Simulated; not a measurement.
**HfRu: trial inputs**

Aim: change settings of a sound input for HfRu at random, sound and unsound, see how each run ends, and step back from each failure until it runs.

Program: an electronic-structure code. Level of theory: DFT PBE, scalar-relativistic, plane waves, PAW for the reference; the trials change it, as their inputs show. These are calculated values, not measurements.

6 further runs of the same task are left out: 6 set aside as unsound or not needed.

## Step 1: The structure to begin with

The structure is cubic, space group Pm-3m (No. 221). The conventional cell has a = 3.225 Å, b = 3.225 Å, c = 3.225 Å, α = 90.00°, β = 90.00°, γ = 90.00°. Around Hf (site symmetry m-3m) lie 8 Ru at 2.79 Å. Ru (site symmetry m-3m) is surrounded by 8 Hf at 2.79 Å.

As a file:

```cif
data_structure
_symmetry_space_group_name_H-M 'P 1'
_symmetry_Int_Tables_number 1
_cell_length_a 3.2250
_cell_length_b 3.2250
_cell_length_c 3.2250
_cell_angle_alpha 90.000
_cell_angle_beta 90.000
_cell_angle_gamma 90.000
_cell_volume 33.54
loop_
_atom_site_label
_atom_site_type_symbol
_atom_site_fract_x
_atom_site_fract_y
_atom_site_fract_z
_atom_site_occupancy
Hf1 Hf 0.00000 0.00000 0.00000 1
Ru1 Ru 0.50000 0.50000 0.50000 1
```

The structure comes from the Crystallography Open Database; it is used as listed.

## Step 2: The reference input

File input.yaml:

```yaml
crystal:
  lattice:
    - [3.225, 0.0, 0.0]
    - [0.0, 3.225, 0.0]
    - [0.0, 0.0, 3.225]
  atoms:
    - { symbol: Hf, position: [0.0, 0.0, 0.0] }
    - { symbol: Ru, position: [0.5, 0.5, 0.5] }
basis:
  ecutwfc: 420
kpoints:
  mp_grid: { grid: [4, 4, 4] }
hamiltonian:
  xc: pbe
scf:
  occupations: { method: gaussian, width: 0.1 }
output:
  forces: true
  stress: true
  eigenvalues: true
```

Its results, from an earlier run: -10800.7255 eV/atom at zero smearing, pressure 5.03 GPa, largest force 0.000 eV/Å, no gap on the mesh, in 7 SCF cycles and 4.4 s.

Settings here are deliberately varied, not converged. Energies are extrapolated to zero smearing. Many trials also carry a cap on SCF cycles, which stays when other changes are undone.

## Step 3: Trial 1

File input.yaml:

```yaml
crystal:
  lattice:
    - [3.225, 0.0, 0.0]
    - [0.0, 3.225, 0.0]
    - [0.0, 0.0, 3.225]
  atoms:
    - { symbol: Hf, position: [0.0, 0.0, 0.0] }
    - { symbol: Ru, position: [0.5620155039, 0.5, 0.5] }
basis:
  ecutwfc: 420
kpoints:
  mp_grid: { kspacing: 1.4 }
hamiltonian:
  xc: pbe
  dispersion: d3bj
scf:
  occupations: { method: gaussian }
output:
  forces: true
  stress: true
  eigenvalues: true
  dos: {}
```

The run is started by

```
> dft run input.yaml --threads 1 --pin off --max-ram 1331MiB --backend cpu --events-out ev --progress --plain --runs-dir out
```

Output (excerpt; [...] marks lines left out):

```text
Warning: RAYON_NUM_THREADS=1 ignored (pool sized by the plan → 1); use --threads N
[...]
Pseudopotentials: kind: paw
Pseudopotential: Hf, paw, valence charge 26, recommended cutoff 420 eV (normal), Hf.paw
Pseudopotential: Ru, paw, valence charge 16, recommended cutoff 420 eV (normal), Ru.paw
Functional definition: PBE
[...]
Crystal: 2 atoms, lattice volume = 33.542 Å³
Basis set: ecut = 420 eV, 691 PW (Γ), exchange–correlation on 48×48×48 points (8 copies of the dense FFT grid, shifted against one another)
Bands: 26, of which v1, the nominal top of the filled ones, is band 21 counted from 1 (20 counted from 0)
Symmetry: 8 space group operations
Space group: P4mm (ITA 99), of the structure as read, at distance tolerance 3.2e-5 Å
k-points: 6 of 8
[...]
SCF iter   1: F=—  HF=-21600.997250 eV  |F-HF|=—  |Δ(HF+E_count)|=         —  Δρ=3.23e-2  dr2=2.82e-1  ethr=1.77e-3  ⟨swp⟩=5.2  Hψ=584  notcnv=0
[...]
SCF iter   9: F=-21600.915278 eV  HF=-21600.915278 eV  |F-HF|=3.53e-9  |Δ(HF+E_count)|=   2.74e-8  Δρ=8.68e-6  dr2=1.37e-8  ethr=2.38e-10  ⟨swp⟩=7.2  Hψ=741  notcnv=0
[...]
SCF converged after 9 iterations
Free energy (F): -21600.915278 eV
[...]
E sigma→0 (E₀):  -21600.901169 eV
Entropy (-TS):   -0.028216 eV (-14.108 meV/atom)
Fermi energy:    23.288136 eV
[...]
--- Forces (eV/Å), atoms counted from 1 ---
  atom   1  Hf     2.11804416     0.00000000     0.00000000
  atom   2  Ru    -2.11791909     0.00000000     0.00000000
[...]
--- Stress (GPa, compression-positive) ---
       -3.693445      -0.000000       0.000000
       -0.000000      -0.853239       0.000000
        0.000000       0.000000      -0.853239
  P = ⅓ Tr σ = -1.8000 GPa (-18.000 kbar)
--- Band table (eV; the first three rows and the last of 6) ---
  k-point 0: bands = ["-49.1112", "-38.5107", "-19.1848", "-19.1685", "-19.1685", "-7.1016", "-7.0748", "-7.0748", "11.5020", "11.5033", "11.5033", "11.5130", "11.5240", "11.5374", "11.5374", "15.1171", "18.0251", "18.1980", "21.4575", "21.6459", "21.6459", "24.9177", "25.4625", [...]
[...]
```

Wall time 4.2 s (1 thread of an x86-64 CPU, shared host); peak memory 0.3 GiB.

The run converges in 9 SCF iterations on 6 irreducible k-points: pressure -1.80 GPa, largest force 2.118 eV/Å, no gap on the mesh.

## Step 4: Trial 2

Edit input.yaml of step 2 so:

```diff
@@ -12,4 +12,5 @@
   mp_grid: { grid: [4, 4, 4] }
+  band_path: { path: [[0, 0, 0], [0.5, 0, 0], [0.5, 0.5, 0.5]], npoints: 8 }
 hamiltonian:
-  xc: pbe
+  xc: pbesol
 scf:
```

The run is started by

```
> dft run input.yaml --threads 1 --pin off --max-ram 1331MiB --backend cpu --events-out ev --progress --plain --runs-dir out
```

Output (excerpt; [...] marks lines left out):

```text
Warning: RAYON_NUM_THREADS=1 ignored (pool sized by the plan → 1); use --threads N
[...]
Pseudopotentials: kind: paw
Pseudopotential: Hf, paw, valence charge 26, recommended cutoff 420 eV (normal), Hf.paw
Pseudopotential: Ru, paw, valence charge 16, recommended cutoff 420 eV (normal), Ru.paw
Functional definition: PBEsol
[...]
Crystal: 2 atoms, lattice volume = 33.542 Å³
Basis set: ecut = 420 eV, 691 PW (Γ), exchange–correlation on 48×48×48 points (8 copies of the dense FFT grid, shifted against one another)
Bands: 26, of which v1, the nominal top of the filled ones, is band 21 counted from 1 (20 counted from 0)
Symmetry: 48 space group operations
Space group: Pm-3m (ITA 221), of the structure as read, at distance tolerance 3.2e-5 Å
k-points: 10 of 64
[...]
SCF iter   1: F=—  HF=-21415.969875 eV  |F-HF|=—  |Δ(HF+E_count)|=         —  Δρ=2.41e-2  dr2=3.36e-1  ethr=1.77e-3  ⟨swp⟩=5.2  Hψ=945  notcnv=0
[...]
SCF iter   7: F=-21415.919777 eV  HF=-21415.919777 eV  |F-HF|=2.95e-9  |Δ(HF+E_count)|=   2.18e-7  Δρ=9.97e-6  dr2=1.39e-8  ethr=2.38e-10  ⟨swp⟩=6.6  Hψ=1322  notcnv=0
[...]
NSCF: frozen V_eff on 17 k-points
SCF converged after 7 iterations
Free energy (F): -21415.919777 eV
[...]
E sigma→0 (E₀):  -21415.915961 eV
Entropy (-TS):   -0.007631 eV (-3.815 meV/atom)
Fermi energy:    22.675344 eV
[...]
--- Forces (eV/Å), atoms counted from 1 ---
  atom   1  Hf    -0.00000000     0.00000000    -0.00000000
  atom   2  Ru     0.00000000    -0.00000000    -0.00000000
[...]
--- Stress (GPa, compression-positive) ---
       -2.440692      -0.000000       0.000000
       -0.000000      -2.440692      -0.000000
        0.000000       0.000000      -2.440692
  P = ⅓ Tr σ = -2.4407 GPa (-24.407 kbar)
--- Band table (eV; the first three rows and the last of 10) ---
  k-point 0: bands = ["-49.8933", "-38.9814", "-19.8964", "-19.8964", "-19.8964", "-7.5202", "-7.5202", "-7.5202", "11.0857", "11.0857", "11.0857", "11.0981", "11.0981", "11.0981", "11.1102", "14.8738", "17.7627", "17.7627", "21.0788", "21.0788", "21.0788", "24.8857", "24.8857", [...]
[...]
```

Wall time 8.3 s (1 thread of an x86-64 CPU, shared host); peak memory 0.31 GiB.

The run converges in 7 SCF iterations on 10 irreducible k-points: pressure -2.44 GPa, no gap on the mesh.

## Step 5: Trial 3

File input.yaml:

```yaml
crystal:
  lattice:
    - [3.225, 0.0, 0.0]
    - [0.0, 3.225, 0.0]
    - [0.0, 0.0, 3.225]
  atoms:
    - { symbol: Hf, position: [0.834, 0.865, 0.401] }
    - { symbol: Ru, position: [1.334, 1.365, 0.901] }
basis:
  ecutwfc: 420
kpoints:
  mp_grid: { grid: [4, 4, 4] }
hamiltonian:
  xc: pbe
scf:
  occupations: { method: gaussian, width: 0.1 }
  lower_state_search: standard
output:
  forces: true
  stress: true
  eigenvalues: true
```

The run is started by

```
> dft run input.yaml --threads 1 --pin off --max-ram 1331MiB --backend cpu --events-out ev --progress --plain --runs-dir out
```

Output (excerpt; [...] marks lines left out):

```text
[...]
SCF converged after 7 iterations
Free energy (F): -21601.454905 eV
[...]
E sigma→0 (E₀):  -21601.451090 eV
Entropy (-TS):   -0.007631 eV (-3.815 meV/atom)
Fermi energy:    22.863701 eV
[...]
--- Forces (eV/Å), atoms counted from 1 ---
  atom   1  Hf     0.00000000     0.00000000     0.00000000
  atom   2  Ru     0.00000000    -0.00000000     0.00000000
[...]
--- Stress (GPa, compression-positive) ---
        5.032396       0.000000       0.000000
        0.000000       5.032396       0.000000
        0.000000       0.000000       5.032396
  P = ⅓ Tr σ = 5.0324 GPa (50.324 kbar)
--- Band table (eV; the first three rows and the last of 10) ---
  k-point 0: bands = ["-49.7946", "-38.8676", "-19.7790", "-19.7790", "-19.7790", "-7.4055", "-7.4055", "-7.4055", "11.2088", "11.2088", "11.2088", "11.2218", "11.2218", "11.2218", "11.2332", "15.0741", "17.9517", "17.9517", "21.2358", "21.2358", "21.2358", "25.0702", "25.0702", [...]
[...]
```

It took 4.5 s on 1 thread of an x86-64 CPU, shared host; peak memory 0.31 GiB.

The run converges in 7 SCF iterations on 10 irreducible k-points: the reference's energy to 0.01 meV per atom, pressure 5.03 GPa, no gap on the mesh.

## Step 6: Trial 4

File input.yaml:

```yaml
crystal:
  lattice:
    - [3.225, 0.0, 0.0]
    - [0.0, 3.225, 0.0]
    - [0.0, 0.0, 3.225]
  atoms:
    - { symbol: Hf, position: [0.0, 0.0, 0.0] }
    - { symbol: Ru, position: [0.5, 0.5, 0.5] }
basis:
  ecutwfc: 270
kpoints:
  mp_grid: { grid: [5, 1, 5] }
hamiltonian:
  xc: pbe
scf:
  occupations: { method: tetrahedron }
  n_extra_bands: 20
  convergence: { dr2_threshold: "1e-6 eV" }
output:
  forces: true
  stress: true
  eigenvalues: true
magnetization:
  spin_polarized: true
```

The run is started by

```
> dft run input.yaml --threads 1 --pin off --max-ram 1331MiB --backend cpu --events-out ev --progress --plain --runs-dir out
```

Output (excerpt; [...] marks lines left out):

```text
Warning: output.forces, output.stress, relax.cell or npt_langevin: where a Kohn–Sham band that disperses or a degenerate level is filled in part under the method tetrahedron, the forces or the stress that this run publishes need not agree with its energy (scf.occupations.method in the [...]
Warning: basis.ecutwfc = 270 eV is below the records' recommended 420 eV, and the density's cutoff is lower with it unless basis.ecutrho_ratio is high enough to keep the records' density cutoff: compare with a run at a higher cutoff
Warning: crystal.symmetry: narrowed to the stabiliser of the k-point mesh — unitary ops 48 → 16; excluded 32 operations that carry a point of the 5×1×5 mesh (shift [0, 0, 0]) off the mesh (the run samples exactly the mesh kpoints.mp_grid names, as under crystal.symmetry.detect: false, and [...]
Warning: scf.convergence.dr2_threshold = 1e-6 eV is looser than this run's default, which is 1e-7 eV or tighter. The error in the forces grows as the threshold's square root, so leave the key out unless less accurate forces are enough
Warning: output.stress: scf.convergence.dr2_threshold = 1e-6 eV is looser than the 2e-10 eV advised for a printed stress (1e-10 eV for each atom of the cell: 2). What an SCF threshold leaves in a stress goes as its square root, and in the free energy as the threshold itself, and one [...]
Warning: RAYON_NUM_THREADS=1 ignored (pool sized by the plan → 1); use --threads N
scf.n_extra_bands = 20 over 21 filled bands (N_el = 42.0): the run solves 41 bands
[...]
spin=Collinear: Resta preconditioning applied to the charge; magnetization (m = ρ↑ − ρ↓) channel mixes plain (no charge-response kernel on spin).
[...]
SCF iter  14: F=-21601.294644 eV  HF=-21601.294644 eV  |F-HF|=2.02e-8  |Δ(HF+E_count)|=   8.30e-6  Δρ=3.18e-6 (↑3.18e-6 ↓3.18e-6)  dr2=2.31e-8  dr2_m=0.00e0  M=0.000 μB ∫|m|=0.000 μB  ethr=2.38e-9  ⟨swp⟩=5.2  Hψ=696  notcnv=0
[...]
the Fermi level stands where the interpolated count of states jumps: at 22.715189 eV it rises by 0.080000 electrons, of which the electron count takes 0.001819; the states there are filled in part, alike; this SCF's result reports no band edges (scf.occupations.method)
this state was not tested for a lower state beside it, because cold or Methfessel-Paxton smearing, or corrected tetrahedra, fill the levels in a way that the test cannot read (fill_not_monotonic; see scf.lower_state_search)
SCF converged after 14 iterations
Magnetization: 0.0000 μB (21.0000 up, 21.0000 down)
Absolute magnetization: 0.0000 μB (∫|ρ↑−ρ↓|)
Spin contamination: 0.0000 ħ² per cell (⟨S²⟩ above its minimum at these occupations)
Per-site moments (μB) at R_I (Å): [(0.0, 1.152084419971986), (0.0, 1.152084419971986)]
Free energy (F): -21601.294644 eV
[...]
E sigma→0 (E₀):  -21601.294644 eV
Entropy (-TS):   -0.009462 eV (-4.731 meV/atom)
Fermi energy:    22.715189 eV
[...]
--- Forces (eV/Å), atoms counted from 1 ---
  atom   1  Hf    -0.00000000     0.00000000     0.00000000
  atom   2  Ru     0.00000000     0.00000000     0.00000000
[...]
--- Stress (GPa, compression-positive) ---
      -12.726612       0.000000       0.000000
        0.000000      37.526604       0.000000
        0.000000       0.000000     -12.726612
  P = ⅓ Tr σ = 4.0245 GPa (40.245 kbar)
--- Band table (eV; the first three rows and the last of 12) ---
[...]
```

Run time: 6 s. Hardware: 1 thread of an x86-64 CPU, shared host; peak memory 0.3 GiB.

The run converges in 14 SCF iterations on 6 irreducible k-points: energy 78.2 meV per atom above the reference, pressure 4.02 GPa, no gap on the mesh, cell moment 0.00 μB. It warns that the cutoff lies under the recommended one; that the SCF threshold is loose for the forces; that no starting moments were given; that the state wasn't tested for a lower one; that the mesh lowers the symmetry; that forces and stress under tetrahedra may miss the energy's slope; that the typed SCF threshold is loose for the stress.

(Continued in part 2 of 2.)
